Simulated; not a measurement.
# SrCl2: stress in a strained cell, part 2 of 2

SrCl2 is deformed so: equal xx and yy strain of -1 %. What stress and forces result, by LAPW, PAW and all-electron datasets made for the crystal?

DFT LDA; a database cell (COD). «Crystal datasets» are all-electron PAW datasets made for this crystal.

**4. Frozen-core PAW**

The input, input.yaml:

```yaml
crystal:
  lattice:
    - [0.0, 3.450645, 3.4855]
    - [3.450645, 0.0, 3.4855]
    - [3.450645, 3.450645, 0.0]
  atoms:
    - { symbol: Sr, position: [0.0, 0.0, 0.0] }
    - { symbol: Cl, position: [0.25, 0.25, 0.25] }
    - { symbol: Cl, position: [0.75, 0.75, 0.75] }
kpoints:
  mp_grid: { grid: [8, 8, 8] }
scf:
  occupations: { method: fermi_dirac, width: 0.01 }
hamiltonian:
  xc: lda
  pseudopotentials: { kind: paw }
output:
  forces: true
  stress: true
  eigenvalues: true
  efg: { contact_densities: true }
```

The run is started by

```console
$ dft run input.yaml --threads 1 --pin off --max-ram 4096MiB --backend cpu --events-out ev --progress --plain --runs-dir out
```

The log of the run:

```text
Sr: output.efg is read without spin–orbit coupling, which moves field gradients at and beside such atoms by some per cent and up to a factor of two; PAW files take it under magnetization.noncollinear and magnetization.spin_orbit
Engine: dft
Pseudopotentials: kind: paw
Pseudopotential: Sr, paw, valence charge 10, recommended cutoff 420 eV (normal)
Pseudopotential: Cl, paw, valence charge 7, recommended cutoff 420 eV (normal)
Functional definition: SPW92
  exchange = slater_x
  correlation = pw_c
Crystal: 3 atoms, lattice volume = 83.003 Å³
Basis set: ecut = 420 eV, 1639 PW (Γ)
Bands: 16, of which v1, the nominal top of the filled ones, is band 12 counted from 1 (11 counted from 0)
Symmetry: 16 space group operations
Space group: I4/mmm (ITA 139), of the structure as read, at distance tolerance 4.4e-5 Å
k-points: 59 of 512
Non-local potential: Sr, projectors of the file, l = 0: 3, l = 1: 2, l = 2: 2
Non-local potential: Cl, projectors of the file, l = 0: 2, l = 1: 2, l = 2: 2
PAW form: soft (Blöchl's): semilocal exchange-correlation on the pseudo side does not see the compensation charge
PAW frozen core: Sr, regenerated for the run's functional, and the local potential with it (the file was generated under x = pbe(κ = 0.804, μ = 0.2195149727645171), c = pbe(β = 0.06672455060314922))
PAW frozen core: Cl, regenerated for the run's functional, and the local potential with it (the file was generated under x = pbe(κ = 0.804, μ = 0.2195149727645171), c = pbe(β = 0.06672455060314922))
PAW one-centre angular grid: Sr, 110 points (default); XC on 64 Gauss nodes
PAW one-centre angular grid: Cl, 110 points (default); XC on 64 Gauss nodes
Initial density: superposition of atomic densities (neutral atoms: chi_scale 0, normalization atom), corrected by the library's trained network
Initial wavefunctions: pseudopotential atomic-orbital guess
Functional: x = slater, c = lda
SCF iter   1: F=—  HF=-5540.072256 eV  |F-HF|=—  |Δ(HF+E_count)|=         —  Δρ=6.36e-3  dr2=3.47e-2  ethr=1.77e-3  ⟨swp⟩=9.8  Hψ=6892  notcnv=0
preconditioner: auto → none  [insulator: Δε(μ)=4.834 eV  Ē_g=13.792 eV  σ=0.010 eV  W_gap=1.00  n_scr=14 (ndim 8)  ℏωp=19.1 eV  f_vac=0.090  D(μ)=0.00/eV (n_scr^D=0)  ε∞_Penn≈2.9]
SCF iter   2: F=—  HF=-5540.063858 eV  |F-HF|=—  |Δ(HF+E_count)|=   8.40e-3  Δρ=2.82e-3  dr2=2.95e-3  ethr=1.44e-4  ⟨swp⟩=3.0  Hψ=2166  notcnv=0
SCF iter   3: F=—  HF=-5540.063246 eV  |F-HF|=—  |Δ(HF+E_count)|=   6.11e-4  Δρ=1.15e-3  dr2=5.66e-4  ethr=1.23e-5  ⟨swp⟩=2.2  Hψ=1540  notcnv=0
SCF iter   4: F=—  HF=-5540.063116 eV  |F-HF|=—  |Δ(HF+E_count)|=   1.31e-4  Δρ=4.25e-5  dr2=6.31e-7  ethr=2.36e-6  ⟨swp⟩=2.0  Hψ=1388  notcnv=0
SCF iter   5: F=—  HF=-5540.063117 eV  |F-HF|=—  |Δ(HF+E_count)|=   1.55e-6  Δρ=9.12e-6  dr2=2.49e-8  ethr=2.63e-9  ⟨swp⟩=2.3  Hψ=1731  notcnv=0
SCF iter   6: F=-5540.063117 eV  HF=-5540.063117 eV  |F-HF|=1.32e-9  |Δ(HF+E_count)|=   1.67e-9  Δρ=2.28e-6  dr2=2.09e-9  ethr=1.04e-10  ⟨swp⟩=3.1  Hψ=3935  notcnv=0
SCF 1 converged in 6 iterations: F = -5540.063117 eV  dr2 = 2.09e-9
SCF converged after 6 iterations
Free energy (F): -5540.063117 eV
Harris-Foulkes:  -5540.063117 eV  (|F-HF|=1.32e-9)
Internal energy: -5540.063117 eV  (E = F + TS)
E sigma→0 (E₀):  -5540.063117 eV
Fermi energy:    5.568036 eV
--- Per-component energies (eV) ---
  E_band       = -147.584538
  E_kinetic    = 567.819122
  E_local      = -1173.278969  (includes V_loc(G=0)·N_el)
  E_nonlocal   = 266.353539
  E_hartree    = 318.494707
  E_xc         = -384.055261
  E_vxc        = -405.572176  (∫ρ·V_xc dr)
  E_paw        = -3847.648653  (= ΣΔE_a)
  E_vpaw       = -39.895898  (= ΣTr[D̂ρ^β])
  E_aug_tail   = 0.000199  (compensation charges beyond the density's cutoff)
  E_ewald      = -1288.422919
  E_core_change = 0.675119  (= ΣΔE_core)
  E_smearing   = -0.000000  (= −TS)
  E_closure    = 0.000000  (closes the sum)
  Σ components = -5540.063117   (vs F -5540.063117, Δ=0.00e0)
--- Forces (eV/Å), atoms counted from 1 ---
  atom   1  Sr     0.00000000    -0.00000000     0.00000000
  atom   2  Cl     0.00000000     0.00000000    -0.00000000
  atom   3  Cl    -0.00000000     0.00000000     0.00000000
  max |Σ_I F_I| component: 3.47e-18 eV/Å
--- Stress (GPa, compression-positive) ---
       -1.944043       0.000000      -0.000000
        0.000000      -1.944043      -0.000000
       -0.000000      -0.000000      -2.463178
  P = ⅓ Tr σ = -2.1171 GPa (-21.171 kbar)
--- PAW observables at the nuclei: V_zz in 10²¹ V/m², potentials from the cell's mean, atoms counted from 1 ---
  atom   1  Sr V_zz =    -0.189262   η = 0.0000   by run symmetry: allowed
            electrostatic potential = -5505.930167 V   contact ρ = 399262.960645 e/Å³
  atom   2  Cl V_zz =    +0.316090   η = 0.0000   by run symmetry: allowed
            electrostatic potential = -1775.131841 V   contact ρ = 23904.322240 e/Å³
  atom   3  Cl V_zz =    +0.316090   η = 0.0000   by run symmetry: allowed
            electrostatic potential = -1775.131841 V   contact ρ = 23904.322240 e/Å³
--- Band table (eV; the first three rows and the last of 59) ---
  k-point 0: bands = ["-29.5869", "-11.6258", "-11.6258", "-11.6242", "-10.2560", "-9.3302", "0.7996", "0.7996", "0.8309", "2.6664", "2.7454", "2.7454", "8.0345", "8.8608", "8.9287", "11.7132"]
  k-point 1: bands = ["-29.5863", "-11.6956", "-11.6282", "-11.6273", "-10.1453", "-9.3676", "0.8622", "0.8769", "0.9315", "2.4995", "2.6118", "2.6486", "8.4059", "9.0008", "9.0605", "11.0703"]
  k-point 2: bands = ["-29.5849", "-11.8312", "-11.6340", "-11.6334", "-9.9324", "-9.4320", "1.0334", "1.0434", "1.2057", "2.0733", "2.3741", "2.4086", "9.1755", "9.3105", "9.3297", "10.6164"]
  k-point 58: bands = ["-29.5817", "-12.0546", "-11.6651", "-11.6651", "-9.6455", "-9.3798", "0.1293", "1.0963", "1.0963", "2.6592", "2.6592", "3.0320", "8.2157", "9.9045", "10.5212", "10.9562"]
```

Run time: 5.7 s. Hardware: 1 thread of Arm Neoverse V1, shared host; peak memory 0.38 GiB.

This run gives: pressure -2.12 GPa; gap on the k mesh 4.94 eV; Vzz Sr1 -0.19 (η = 0.00), Cl2 0.32 (η = 0.00) (10²¹ V/m²).

**5. Datasets made for this crystal**

Changes to input.yaml since step 4:

```diff
@@ -15,3 +15,3 @@
   xc: lda
-  pseudopotentials: { kind: paw }
+  pseudopotentials: { kind: all_electron, datasets: crystal }
 output:
```

The run is started by

```console
$ dft run input.yaml --threads 1 --pin off --max-ram 4096MiB --backend cpu --events-out ev --progress --plain --runs-dir out
```

The log of the run:

```text
hamiltonian.pseudopotentials.datasets: crystal makes datasets for this crystal and solves the spheres of its atoms anew in each pass: cutoff 240.0 eV, the density's 960.0 eV; for an error of 0.50 meV an atom under PBE, 1.5 meV for the cell; an energy difference from a run of another recipe may be off by several times the error for the cell, under r2SCAN by more, where some 0.1 meV an atom stays at smaller errors; Cl in spheres of 1.376 Å, 7 of its electrons in bands; Sr in spheres of 1.376 Å, 10 of its electrons in bands
Sr: output.efg is read without spin–orbit coupling, which moves field gradients at and beside such atoms by some per cent and up to a factor of two; PAW files take it under magnetization.noncollinear and magnetization.spin_orbit
[... 2 set-up lines as earlier in the session ...]
Pseudopotential: Sr, paw, valence charge 10, recommended cutoff 240 eV (normal), Koelling and Harmon's equation, gaussian nucleus
Pseudopotential: Cl, paw, valence charge 7, recommended cutoff 240 eV (normal), Koelling and Harmon's equation, gaussian nucleus
[... 3 set-up lines as earlier in the session ...]
Crystal: 3 atoms, lattice volume = 83.003 Å³
Basis set: ecut = 240 eV, 725 PW (Γ)
Bands: 16, of which v1, the nominal top of the filled ones, is band 12 counted from 1 (11 counted from 0)
[... 2 set-up lines as earlier in the session ...]
k-points: 59 of 512
Non-local potential: Sr, projectors of the file, l = 0: 2, l = 1: 2, l = 2: 2
Non-local potential: Cl, projectors of the file, l = 0: 1, l = 1: 1
[... 1 set-up line as earlier in the session ...]
PAW one-centre angular grid: Sr, 110 points (default); XC on its mesh's 1893 points in the sphere
PAW one-centre angular grid: Cl, 110 points (default); XC on its mesh's 1981 points in the sphere
Initial density: superposition of atomic densities (neutral atoms: chi_scale 0, normalization atom)
[... 2 set-up lines as earlier in the session ...]
iter 1 solved again at ethr=4.05e-3 eV; its pass at ethr=1.00e-1 eV (dr2=9.72e-1 eV) is discarded
SCF iter   1: F=—  HF=-111472.613739 eV  |F-HF|=—  |Δ(HF+E_count)|=         —  Δρ=2.43e-2  dr2=9.35e-1  ethr=4.05e-3  ⟨swp⟩=4.3  Hψ=5627  notcnv=0
preconditioner: auto → none  [insulator: Δε(μ)=5.479 eV  Ē_g=14.286 eV  σ=0.010 eV  W_gap=1.00  n_scr=14 (ndim 8)  ℏωp=19.1 eV  f_vac=0.004  D(μ)=0.00/eV (n_scr^D=0)  ε∞_Penn≈2.8]
iter 2 solved again at ethr=2.91e-4 eV; its pass at ethr=3.90e-3 eV (dr2=6.99e-2 eV) is discarded
SCF iter   2: F=—  HF=-111472.327795 eV  |F-HF|=—  |Δ(HF+E_count)|=   2.86e-1  Δρ=1.02e-2  dr2=7.01e-2  ethr=2.91e-4  ⟨swp⟩=2.6  Hψ=5093  notcnv=0  defer=8
SCF iter   3: F=—  HF=-111472.315228 eV  |F-HF|=—  |Δ(HF+E_count)|=   1.26e-2  Δρ=3.60e-3  dr2=1.11e-2  ethr=2.91e-4  ⟨swp⟩=2.9  Hψ=2004  notcnv=0  defer=3
SCF iter   4: F=—  HF=-111472.314274 eV  |F-HF|=—  |Δ(HF+E_count)|=   9.53e-4  Δρ=2.83e-4  dr2=8.99e-5  ethr=4.63e-5  ⟨swp⟩=2.7  Hψ=1934  notcnv=0  defer=10
SCF iter   5: F=—  HF=-111472.314824 eV  |F-HF|=—  |Δ(HF+E_count)|=   5.49e-4  Δρ=1.51e-4  dr2=3.76e-6  ethr=3.75e-7  ⟨swp⟩=3.7  Hψ=2783  notcnv=0  defer=16
SCF iter   6: F=—  HF=-111472.314824 eV  |F-HF|=—  |Δ(HF+E_count)|=   4.36e-7  Δρ=3.09e-5  dr2=1.71e-7  ethr=1.57e-8  ⟨swp⟩=2.3  Hψ=1725  notcnv=0  defer=4
SCF iter   7: F=-111472.314824 eV  HF=-111472.314824 eV  |F-HF|=7.13e-10  |Δ(HF+E_count)|=   4.56e-8  Δρ=1.47e-6  dr2=1.08e-9  ethr=7.12e-10  ⟨swp⟩=3.0  Hψ=1998  notcnv=0  defer=2
SCF 1 converged in 7 iterations: F = -111472.314824 eV  dr2 = 1.08e-9
  Residual-converged pass: ⟨swp⟩=3.3  Hψ=1944  notcnv=0  max |occ|·‖R‖ = 6.3e-6 eV (tolerance 6.5e-6 eV)  dr2=1.10e-9  dr2_onsite=2.13e-9  max |Δocc| = 0.0e0
SCF converged after 7 iterations
Free energy (F): -111472.314824 eV
Harris-Foulkes:  -111472.314824 eV  (|F-HF|=7.13e-10)
Internal energy: -111472.314824 eV  (E = F + TS)
E sigma→0 (E₀):  -111472.314824 eV
Past the cutoff: the bands carry plane waves up to 1.75 times it, of which those up to 1.5 times it add -0.000114 eV an atom, each by itself; the spheres take 0.000060 eV an atom off the energy for waves past 1.75 times it
By the cutoff:   a pressure is off by up to 0.004 GPa (1.2 times the spheres' own share and the shells' term, over an atom's volume, and 0.004 GPa: a bound that held against runs at twice the plane waves)
Past the cutoffs: a stress includes 0.0005 GPa for waves and charges beyond them, in addition to the slope of what the spheres take
In the spheres:  the bands' charges fall short by 2.5e-6 e at most (sound up to 1e-3)
Fermi energy:    6.507799 eV
--- Per-component energies (eV) ---
  The terms above E_closure are by the made datasets' own strengths, without shells solved beside the bands.
--- Forces (eV/Å), atoms counted from 1 ---
  atom   1  Sr     0.00000000    -0.00000000    -0.00000000
  atom   2  Cl     0.00000000     0.00000000    -0.00000000
  atom   3  Cl    -0.00000000     0.00000000     0.00000000
  max |Σ_I F_I| component: 1.14e-29 eV/Å
--- Stress (GPa, compression-positive) ---
       -1.940062       0.000000      -0.000000
        0.000000      -1.940062      -0.000000
       -0.000000      -0.000000      -2.459139
  P = ⅓ Tr σ = -2.1131 GPa (-21.131 kbar)
--- PAW observables at the nuclei: V_zz in 10²¹ V/m², potentials from the cell's mean, atoms counted from 1 ---
  atom   1  Sr V_zz =    -0.188568   η = 0.0000   by run symmetry: allowed
            electrostatic potential = -5501.851038 V   contact ρ = 399325.194339 e/Å³
  atom   2  Cl V_zz =    +0.316516   η = 0.0000   by run symmetry: allowed
            electrostatic potential = -1771.882138 V   contact ρ = 23928.732899 e/Å³
  atom   3  Cl V_zz =    +0.316516   η = 0.0000   by run symmetry: allowed
            electrostatic potential = -1771.882138 V   contact ρ = 23928.732899 e/Å³
--- Band table (eV; the first three rows and the last of 59) ---
  k-point 0: bands = ["-28.6438", "-10.6845", "-10.6845", "-10.6828", "-9.3117", "-8.3853", "1.7386", "1.7386", "1.7699", "3.6055", "3.6845", "3.6845", "8.9750", "9.7997"]
  k-point 1: bands = ["-28.6432", "-10.7541", "-10.6869", "-10.6859", "-9.2010", "-8.4227", "1.8012", "1.8159", "1.8706", "3.4386", "3.5509", "3.5877", "9.3463", "9.9398"]
  k-point 2: bands = ["-28.6419", "-10.8897", "-10.6926", "-10.6920", "-8.9881", "-8.4872", "1.9724", "1.9824", "2.1449", "3.0125", "3.3132", "3.3477", "10.1155", "10.2497"]
  k-point 58: bands = ["-28.6387", "-11.1129", "-10.7238", "-10.7238", "-8.7009", "-8.4355", "1.0685", "2.0355", "2.0355", "3.5983", "3.5983", "3.9709", "9.1546", "10.8441"]
```

Run time: 7.7 s. Hardware: 1 thread of Arm Neoverse V1, shared host; peak memory 0.44 GiB.

This run gives: pressure -2.11 GPa; gap on the k mesh 4.94 eV; Vzz Sr1 -0.19 (η = 0.00), Cl2 0.32 (η = 0.00) (10²¹ V/m²).

**6. Side by side**

Stress (GPa, compression positive):

```tsv
method	xx	yy	zz	yz	xz	xy
LAPW	-1.94	-1.94	-2.46	0.00	0.00	0.00
PAW	-1.94	-1.94	-2.46	0.00	0.00	0.00
crystal datasets	-1.94	-1.94	-2.46	0.00	0.00	0.00
```

| method | pressure (GPa) | gap on the k mesh (eV) | Vzz Sr1 (10²¹ V/m²) | Vzz Cl2 (10²¹ V/m²) | SCF cycles, all passes |
| --- | --- | --- | --- | --- | --- |
| LAPW | -2.11 | 4.94 | – | – | 6 |
| PAW | -2.12 | 4.94 | -0.19 | 0.32 | 6 |
| crystal datasets | -2.11 | 4.94 | -0.19 | 0.32 | 7 |

**7. Outcome**

This closing draws on all 2 parts.

| quantity | value |
| --- | --- |
| pressure | LAPW -2.11, PAW -2.12, crystal datasets -2.11 GPa |
| largest shear or deviatoric stress (LAPW) | 0.35 GPa |

The largest part of the stress beyond the pressure is 0.35 GPa in size, in the zz component; the atoms are carried along and not relaxed. No run of the undeformed cell stands beside it, so the pressure holds what the given cell had before the change. PAW: stress within 0.01 GPa of LAPW. Crystal datasets: stress within 0.01 GPa of LAPW.
